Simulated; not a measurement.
Program: an electronic-structure code.

The input (input.yaml):

```yaml
crystal:
  lattice:
    - [5.912968, 0.0, 0.0]
    - [0.0, 5.333, 0.0]
    - [0.0, 0.0, 16.76467]
  atoms:
    - { symbol: Si, position: [0.0, 0.0, 0.0596493] }
    - { symbol: Si, position: [0.5, 0.25, 0.0596493] }
    - { symbol: O, position: [1.00007098, 0.0007754, 0.16408126] }
    - { symbol: O, position: [0.1942, 0.25, 0.0596493] }
    - { symbol: O, position: [0.49999801, 0.00085691, 0.12455248] }
    - { symbol: O, position: [0.8058, 0.25, 0.0596493] }
    - { symbol: Si, position: [0.50006504, -0.00027413, 0.24432954] }
    - { symbol: Si, position: [1.00004734, 0.24999327, 0.245131] }
    - { symbol: O, position: [0.50023636, -0.01377, 0.35256193] }
    - { symbol: O, position: [0.68952168, 0.24998399, 0.23938882] }
    - { symbol: O, position: [1.00002551, -0.00245781, 0.30490179] }
    - { symbol: O, position: [0.3105989, 0.249991, 0.2394413] }
    - { symbol: Si, position: [0.0, 0.5, 0.0596493] }
    - { symbol: Si, position: [0.5, 0.75, 0.0596493] }
    - { symbol: O, position: [1.00006569, 0.4992174, 0.16407893] }
    - { symbol: O, position: [0.1942, 0.75, 0.0596493] }
    - { symbol: O, position: [0.49999574, 0.49913991, 0.12457474] }
    - { symbol: O, position: [0.8058, 0.75, 0.0596493] }
    - { symbol: Si, position: [0.5000735, 0.5002626, 0.24428326] }
    - { symbol: Si, position: [1.00005366, 0.74999428, 0.24263066] }
    - { symbol: O, position: [0.50023643, 0.51376639, 0.35254278] }
    - { symbol: O, position: [0.69047057, 0.75000326, 0.23573273] }
    - { symbol: O, position: [1.00001955, 0.50244719, 0.30489984] }
    - { symbol: O, position: [0.3096591, 0.74999806, 0.23578021] }
    - { symbol: P, position: [0.50051589, 0.74996685, 0.40541005] }
magnetization:
  spin_polarized: true
basis:
  ecutwfc: 420.0
kpoints:
  mp_grid: { grid: [2, 3, 1] }
hamiltonian:
  xc: pbe
  pseudopotentials: { kind: paw, paw: { folder: soft_1 } }
scf:
  occupations: { method: gaussian, width: 0.02 }
  lower_state_search: "off"
  max_iter: 51
neb:
  images: 3
  f_tol: 0.05
  max_iterations: 8
  order_check: false
  constraints: [{ sites: [0, 1, 3, 5, 12, 13, 15, 17] }]
  final_atoms:
    - { symbol: Si, position_ang: [0.0, 0.0, 0.0596493] }
    - { symbol: Si, position_ang: [0.5, 0.25, 0.0596493] }
    - { symbol: O, position_ang: [1.00006569, -0.0007826, 0.16407893] }
    - { symbol: O, position_ang: [0.1942, 0.25, 0.0596493] }
    - { symbol: O, position_ang: [0.49999574, -0.00086009, 0.12457474] }
    - { symbol: O, position_ang: [0.8058, 0.25, 0.0596493] }
    - { symbol: Si, position_ang: [0.5000735, 0.0002626, 0.24428326] }
    - { symbol: Si, position_ang: [1.00005366, 0.24999428, 0.24263066] }
    - { symbol: O, position_ang: [0.50023643, 0.01376639, 0.35254278] }
    - { symbol: O, position_ang: [0.69047057, 0.25000326, 0.23573273] }
    - { symbol: O, position_ang: [1.00001955, 0.00244719, 0.30489984] }
    - { symbol: O, position_ang: [0.3096591, 0.24999806, 0.23578021] }
    - { symbol: Si, position_ang: [0.0, 0.5, 0.0596493] }
    - { symbol: Si, position_ang: [0.5, 0.75, 0.0596493] }
    - { symbol: O, position_ang: [1.00007098, 0.5007754, 0.16408126] }
    - { symbol: O, position_ang: [0.1942, 0.75, 0.0596493] }
    - { symbol: O, position_ang: [0.49999801, 0.50085691, 0.12455248] }
    - { symbol: O, position_ang: [0.8058, 0.75, 0.0596493] }
    - { symbol: Si, position_ang: [0.50006504, 0.49972587, 0.24432954] }
    - { symbol: Si, position_ang: [1.00004734, 0.74999327, 0.245131] }
    - { symbol: O, position_ang: [0.50023636, 0.48623, 0.35256193] }
    - { symbol: O, position_ang: [0.68952168, 0.74998399, 0.23938882] }
    - { symbol: O, position_ang: [1.00002551, 0.49754219, 0.30490179] }
    - { symbol: O, position_ang: [0.3105989, 0.749991, 0.2394413] }
    - { symbol: P, position_ang: [0.50051589, 1.24996685, 0.40541005] }
```

Launched with:

```bash
$ dft run input.yaml --threads 4 --pin off --max-ram 10240MiB --backend cpu --events-out ev --progress --plain --runs-dir out
```

Q: Does this input run?

A: The input was rejected before any iteration.

```
Error: 25 input errors — fix all and re-run
  1. invalid value for `neb.final_atoms`: atom 0 takes position alone, and under basis.gaussian position_ang alone
  2. invalid value for `neb.final_atoms`: atom 1 takes position alone, and under basis.gaussian position_ang alone
  3. invalid value for `neb.final_atoms`: atom 2 takes position alone, and under basis.gaussian position_ang alone
  4. invalid value for `neb.final_atoms`: atom 3 takes position alone, and under basis.gaussian position_ang alone
  5. invalid value for `neb.final_atoms`: atom 4 takes position alone, and under basis.gaussian position_ang alone
  6. invalid value for `neb.final_atoms`: atom 5 takes position alone, and under basis.gaussian position_ang alone
  7. invalid value for `neb.final_atoms`: atom 6 takes position alone, and under basis.gaussian position_ang alone
[...]
 23. invalid value for `neb.final_atoms`: atom 22 takes position alone, and under basis.gaussian position_ang alone
 24. invalid value for `neb.final_atoms`: atom 23 takes position alone, and under basis.gaussian position_ang alone
 25. invalid value for `neb.final_atoms`: atom 24 takes position alone, and under basis.gaussian position_ang alone
```

The PBE path search behind this (25 atoms in its input) lasted 0.02 s of wall time on 4 threads of Arm Neoverse V2. The host was shared with other jobs. The program was a development build.
